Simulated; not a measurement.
# Ga2O3: field gradients as cell or settings change, part 2 of 4

More tests of how the quadrupolar parameters of Ga2O3 respond to changes of cell, atoms or settings. The cell is an entry of the Crystallography Open Database (COD). Planned: ions relaxed at fixed cell; a check of ecutwfc with symmetry with dispersion; functional r2SCAN at the relaxed positions; z stretched by -3 %, ions relaxed.

DFT, PBE, plane-wave PAW, default files, scalar-relativistic, frozen cores, as far as a step names no other.

## Step 3: Trying other settings (basis.ecutwfc = 300 eV, crystal.symmetry = detect: false, hamiltonian.dispersion = d4)

input.yaml reads:

```yaml
crystal:
  lattice:
    - [6.107, -1.51855, 0.0]
    - [6.107, 1.51855, 0.0]
    - [-1.3859888959, 0.0, 5.630008738]
  atoms:
    - { symbol: Ga, position: [0.0905, 0.0905, 0.7946] }
    - { symbol: Ga, position: [0.9095, 0.9095, 0.2054] }
    - { symbol: Ga, position: [0.65866, 0.65866, 0.31402] }
    - { symbol: Ga, position: [0.34134, 0.34134, 0.68598] }
    - { symbol: O, position: [0.1645, 0.1645, 0.1098] }
    - { symbol: O, position: [0.8355, 0.8355, 0.8902] }
    - { symbol: O, position: [0.1733, 0.1733, 0.5632] }
    - { symbol: O, position: [0.8267, 0.8267, 0.4368] }
    - { symbol: O, position: [0.4959, 0.4959, 0.2566] }
    - { symbol: O, position: [0.5041, 0.5041, 0.7434] }
  symmetry: { detect: false }
kpoints:
  mp_grid: { grid: [10, 10, 6] }
scf:
  occupations: { method: fermi_dirac, width: 0.02 }
hamiltonian:
  xc: pbe
  pseudopotentials: { kind: paw, frozen_core: stored }
  dispersion: d4
output:
  forces: true
  stress: true
  populations: true
  efg: { quadrupole_moments_barn: { Ga: 0.107, O: -0.02558 } }
basis:
  ecutwfc: "300 eV"
```

Started as:

```console
> dft run input.yaml --threads 4 --pin off --max-ram 8192MiB --backend cpu --events-out ev --progress --plain --runs-dir out
```

Log:

```text
Warning: basis.ecutwfc = 300 eV is below the records' recommended 420 eV, and the density's cutoff is lower with it unless basis.ecutrho_ratio is high enough to keep the records' density cutoff: compare with a run at a higher cutoff
Warning: RAYON_NUM_THREADS=4 ignored (pool sized by the plan → 4); use --threads N
basis.fft_grid_basis auto: the FFT boxes are laid along the combinations [[1, -1, 0], [0, 1, 0], [0, 0, 1]] of the cell's own vectors, 3.037, 6.293 and 5.798 Å long. The dense box has 18×36×36 points. Along the cell's own vectors, as sized, it would have 36×36×36, 2.00 times as many. Of the 4 symmetry operations that the crystal satisfies within crystal.symmetry.tolerance (time reversal apart; of a slab, those that keep its plane) the dense box along the cell's own vectors carries 4, and the one as laid loses 2 of those. basis.fft_grid_basis: typed keeps the cell's own vectors: state it where this run's energies or levels are differenced outside the engine with another run's, or held beside a run that keeps those vectors.
Engine: dft, x86_64-unknown-linux-gnu
Pseudopotentials: kind: paw
Pseudopotential: Ga, paw, valence charge 13, recommended cutoff 420 eV (normal), Ga.paw
Pseudopotential: O, paw, valence charge 6, recommended cutoff 420 eV (normal), O.paw
Functional definition: PBE
  parameter kappa = 0.804
  parameter beta = 0.06672455060314922
  exchange = pbe_x(kappa = kappa, mu = beta*pi^2/3)
  correlation = pbe_c(beta = beta)
Crystal: 10 atoms, lattice volume = 104.423 Å³
Basis set: ecut = 300 eV, 1227 PW (Γ), FFT grids on a1−a2, a2, a3, exchange–correlation on 36×72×72 points (8 copies of the dense FFT grid, shifted against one another)
Bands: 54, of which v1, the nominal top of the filled ones, is band 44 counted from 1 (43 counted from 0)
Symmetry: 1 space group operations
k-points: 304 of 600 (time reversal used)
Non-local potential: Ga, projectors of the file, l = 0: 2, l = 1: 2, l = 2: 3, l = 3: 1
Non-local potential: O, projectors of the file, l = 0: 2, l = 1: 2, l = 2: 1
PAW form: soft (Blöchl's): semilocal exchange-correlation on the pseudo side does not see the compensation charge
PAW one-centre angular grid: Ga, 590 points (default); XC on 64 Gauss nodes
PAW one-centre angular grid: O, 110 points (default); XC on 64 Gauss nodes
Initial density: superposition of atomic densities (neutral atoms: chi_scale 0, normalization atom), corrected by the library's trained network
Initial wavefunctions: pseudopotential atomic-orbital guess
Functional: x = pbe(κ = 0.804, μ = 0.2195149727645171), c = pbe(β = 0.06672455060314922)
SCF iter   1: F=—  HF=-18540.059734 eV  |F-HF|=—  |Δ(HF+E_count)|=         —  Δρ=1.92e-2  dr2=9.65e-2  ethr=1.77e-3  ⟨swp⟩=6.3  Hψ=59260  notcnv=0  defer=43
preconditioner: auto → Resta (q_TF=auto, 2.652 Å⁻¹)  ε∞=4.6  [insulator: Δε(μ)=2.316 eV  Ē_g=17.848 eV  σ=0.020 eV  W_gap=1.00  n_scr=34 (ndim 8)  ℏωp=34.1 eV  f_vac=0.014  D(μ)=0.00/eV (n_scr^D=0)  ε∞_Penn≈4.6]
SCF iter   2: F=—  HF=-18540.038889 eV  |F-HF|=—  |Δ(HF+E_count)|=   2.08e-2  Δρ=8.06e-3  dr2=1.38e-2  ethr=1.10e-4  ⟨swp⟩=2.0  Hψ=34022  notcnv=0  defer=1218
SCF iter   3: F=—  HF=-18540.047687 eV  |F-HF|=—  |Δ(HF+E_count)|=   8.80e-3  Δρ=3.36e-3  dr2=2.78e-3  ethr=1.57e-5  ⟨swp⟩=2.0  Hψ=17020  notcnv=0  defer=1218
SCF iter   4: F=—  HF=-18540.049302 eV  |F-HF|=—  |Δ(HF+E_count)|=   1.62e-3  Δρ=3.48e-4  dr2=1.08e-4  ethr=3.16e-6  ⟨swp⟩=2.0  Hψ=22492  notcnv=0  defer=1218
SCF iter   5: F=—  HF=-18540.049257 eV  |F-HF|=—  |Δ(HF+E_count)|=   4.57e-5  Δρ=1.11e-4  dr2=9.59e-6  ethr=1.22e-7  ⟨swp⟩=2.0  Hψ=27601  notcnv=0  defer=1218
SCF iter   6: F=—  HF=-18540.049330 eV  |F-HF|=—  |Δ(HF+E_count)|=   7.31e-5  Δρ=2.41e-5  dr2=4.47e-7  ethr=1.09e-8  ⟨swp⟩=2.0  Hψ=28552  notcnv=0  defer=1218
SCF iter   7: F=—  HF=-18540.049330 eV  |F-HF|=—  |Δ(HF+E_count)|=   1.75e-7  Δρ=1.65e-5  dr2=2.53e-7  ethr=1.14e-10  ⟨swp⟩=9.8  Hψ=68784  notcnv=0
SCF iter   8: F=-18540.049330 eV  HF=-18540.049330 eV  |F-HF|=3.15e-9  |Δ(HF+E_count)|=   5.63e-8  Δρ=4.54e-6  dr2=2.41e-8  ethr=1.14e-10  ⟨swp⟩=2.1  Hψ=58186  notcnv=0
SCF 1 converged in 8 iterations: F = -18540.049330 eV  dr2 = 2.41e-8
SCF converged after 8 iterations
Free energy (F): -18540.049330 eV
Harris-Foulkes:  -18540.049330 eV  (|F-HF|=3.15e-9)
Internal energy: -18540.049330 eV  (E = F + TS)
E sigma→0 (E₀):  -18540.049330 eV
Fermi energy:    9.451375 eV
--- Per-component energies (eV) ---
  E_band       = -96.793153
  E_kinetic    = 1540.390878
  E_local      = -9091.370491  (includes V_loc(G=0)·N_el)
  E_nonlocal   = 2017.260562
  E_hartree    = 4088.049432
  E_xc         = -718.216700
  E_vxc        = -797.650075  (∫ρ·V_xc dr)
  E_paw        = -8948.293537  (= ΣΔE_a)
  E_vpaw       = -1941.578079  (= ΣTr[D̂ρ^β])
  E_aug_tail   = 0.057714  (compensation charges beyond the density's cutoff)
  E_ewald      = -7424.773589
  E_disp       = -3.153597  (pairwise vdW)
  E_smearing   = -0.000000  (= −TS)
  E_closure    = 0.000000  (closes the sum)
  Σ components = -18540.049330   (vs F -18540.049330, Δ=0.00e0)
--- Forces (eV/Å), atoms counted from 1 ---
  atom   1  Ga     0.16406567     0.00000069     0.03555001
  atom   2  Ga    -0.16406656    -0.00000069    -0.03555032
  atom   3  Ga     0.01635586     0.00000012     0.13678690
  atom   4  Ga    -0.01635523    -0.00000012    -0.13678674
  atom   5  O      0.23757336    -0.00000006     0.13652640
  atom   6  O     -0.23757354     0.00000006    -0.13652687
  atom   7  O      0.21424987    -0.00000018    -0.22429223
  atom   8  O     -0.21425019     0.00000018     0.22429244
  atom   9  O      0.34313030     0.00000100     0.12956601
  atom  10  O     -0.34312966    -0.00000100    -0.12956565
  max |Σ_I F_I| component: 1.16e-7 eV/Å
--- Stress (GPa, compression-positive) ---
        5.267200       0.000000       0.352966
        0.000000       6.756191       0.000000
        0.352966       0.000000       5.125356
  P = ⅓ Tr σ = 5.7162 GPa (57.162 kbar)
--- PAW observables at the nuclei: V_zz in 10²¹ V/m², potentials from the cell's mean, atoms counted from 1 ---
  atom   1  Ga V_zz =    +3.568689   η = 0.6533   by run symmetry: not_imposed   C_q = +9.2331 MHz
            electrostatic potential = -4132.884111 V   contact ρ = none
  atom   2  Ga V_zz =    +3.568690   η = 0.6533   by run symmetry: not_imposed   C_q = +9.2331 MHz
            electrostatic potential = -4132.884123 V   contact ρ = none
  atom   3  Ga V_zz =    +2.611332   η = 0.1416   by run symmetry: not_imposed   C_q = +6.7562 MHz
            electrostatic potential = -4132.928862 V   contact ρ = none
  atom   4  Ga V_zz =    +2.611330   η = 0.1416   by run symmetry: not_imposed   C_q = +6.7562 MHz
            electrostatic potential = -4132.928862 V   contact ρ = none
  atom   5  O  V_zz =    -8.269864   η = 0.4038   by run symmetry: not_imposed   C_q = +5.1151 MHz
            electrostatic potential = -624.567273 V   contact ρ = none
  atom   6  O  V_zz =    -8.269864   η = 0.4038   by run symmetry: not_imposed   C_q = +5.1151 MHz
            electrostatic potential = -624.567270 V   contact ρ = none
  atom   7  O  V_zz =    +3.823561   η = 0.1086   by run symmetry: not_imposed   C_q = -2.3650 MHz
            electrostatic potential = -624.178265 V   contact ρ = none
  atom   8  O  V_zz =    +3.823560   η = 0.1086   by run symmetry: not_imposed   C_q = -2.3650 MHz
            electrostatic potential = -624.178262 V   contact ρ = none
  atom   9  O  V_zz =   -10.812322   η = 0.0437   by run symmetry: not_imposed   C_q = +6.6877 MHz
            electrostatic potential = -624.341664 V   contact ρ = none
  atom  10  O  V_zz =   -10.812322   η = 0.0437   by run symmetry: not_imposed   C_q = +6.6877 MHz
            electrostatic potential = -624.341685 V   contact ρ = none
--- Band table (eV; the first three rows and the last of 304) ---
  k-point 0: bands = ["-10.7861", "-9.6470", "-9.6152", "-9.4935", "-9.0223", "-9.0138", "-4.8619", "-4.8397", "-4.8368", "-4.7793", "-4.6451", "-4.6394", "-4.6377", "-4.6236", "-4.5718", "-4.4422", "-4.4382", "-4.4318", "-4.3935", "-4.3896", "-4.3669", "-4.3605", "-4.3036", "-4.2163", "-4.0543", "-4.0098", "1.2139", "2.2902", "3.4449", "4.0380", "4.6793", "5.5436", "5.6458", "5.9997", "6.2360", "6.3341", "6.5813", "6.6241", "7.2537", "7.5502", "7.5546", "7.7727", "7.9572", "8.2374", "10.6005", "13.9406", "14.9956", "15.0059", "16.0320", "16.9917", "17.6580", "17.7406", "19.5376", "20.6563"]
  k-point 1: bands = ["-10.7366", "-9.7432", "-9.6215", "-9.4464", "-9.0720", "-8.9767", "-4.8538", "-4.8411", "-4.8375", "-4.7775", "-4.6996", "-4.6492", "-4.6328", "-4.6124", "-4.5626", "-4.4554", "-4.4450", "-4.4360", "-4.4197", "-4.3743", "-4.3600", "-4.3583", "-4.3031", "-4.1957", "-4.1312", "-3.8918", "1.3345", "2.4215", "3.2996", "4.0758", "4.7358", "5.5323", "5.7641", "5.9615", "6.1865", "6.2445", "6.4699", "6.6212", "7.1096", "7.5596", "7.5892", "7.6129", "7.9145", "8.0073", "11.0877", "14.0719", "14.8480", "15.1208", "15.8910", "17.0820", "17.3647", "18.0098", "19.7902", "20.7784"]
  k-point 2: bands = ["-10.6083", "-9.9358", "-9.6335", "-9.3767", "-9.1108", "-8.9688", "-4.8428", "-4.8386", "-4.8356", "-4.7728", "-4.7631", "-4.6991", "-4.6128", "-4.5866", "-4.5605", "-4.4794", "-4.4750", "-4.4417", "-4.4271", "-4.3851", "-4.3576", "-4.3288", "-4.3019", "-4.1963", "-4.1560", "-3.7731", "1.6825", "2.6284", "3.0399", "4.0314", "4.9313", "5.5885", "5.6146", "5.9568", "6.1096", "6.2316", "6.3272", "6.6667", "6.8497", "7.0748", "7.5846", "7.6725", "7.6837", "7.9534", "12.0479", "13.9051", "14.8000", "15.2960", "15.9254", "16.4883", "17.8276", "18.1472", "20.0898", "20.3176"]
  k-point 303: bands = ["-10.3770", "-9.9798", "-9.8008", "-9.4629", "-9.1678", "-8.9135", "-4.8491", "-4.8465", "-4.8414", "-4.8134", "-4.7664", "-4.7643", "-4.6413", "-4.5918", "-4.5812", "-4.5655", "-4.4945", "-4.4909", "-4.4296", "-4.4234", "-4.3560", "-4.3505", "-4.2993", "-4.2696", "-3.7595", "-3.5769", "2.5119", "2.7910", "2.9947", "3.5445", "4.5750", "5.0392", "5.2793", "5.5144", "5.7916", "6.0351", "6.3768", "6.9903", "7.3470", "7.5141", "7.5978", "7.6076", "7.6388", "8.2341", "13.4079", "13.5416", "14.4753", "14.7798", "15.2544", "15.8916", "17.9962", "18.4772", "20.0168", "20.4092"]
--- Löwdin populations: 10 sites ---
  site symbol       q [e]
     0     Ga     11.9369
     1     Ga     11.9369
     2     Ga     11.9597
     3     Ga     11.9597
     4      O      6.6715
     5      O      6.6715
     6      O      6.6469
     7      O      6.6469
     8      O      6.6648
     9      O      6.6648
  spilling = 0.002732 (of n_electrons = 88.000000)
```

Wall time 22 s (4 threads of Intel Xeon 6975P-C (Granite Rapids), shared host); peak memory 0.99 GiB.

At the end: gap on the mesh 2.36 eV, largest force 0.367 eV/Å, pressure 5.7 GPa.

Beside the values of step 1 (V_zz in 10²¹ V/m²):

| site | atoms | V_zz, PBE, rigid cores | V_zz, new settings | η, PBE, rigid cores | η, new settings |
| --- | --- | --- | --- | --- | --- |
| Ga1 | 1, 2 | 3.61 | 3.57 | 0.67 | 0.65 |
| Ga3 | 3, 4 | 2.64 | 2.61 | 0.13 | 0.14 |
| O5 | 5, 6 | -8.74 | -8.27 | 0.41 | 0.40 |
| O7 | 7, 8 | 4.11 | 3.82 | 0.09 | 0.11 |
| O9 | 9, 10 | -11.34 | -10.81 | 0.04 | 0.04 |

The sizes of the gradients above 0.15 moved by 5 % in the median, 7 % at the site that moves most (small gradients counted from 0.15; O7, 4.11 to 3.82). An added dispersion term adds to energy, forces and stress but leaves the density alone. These settings are under the usual standard, and the error shows.

(Part 2 of 4 ends here.)
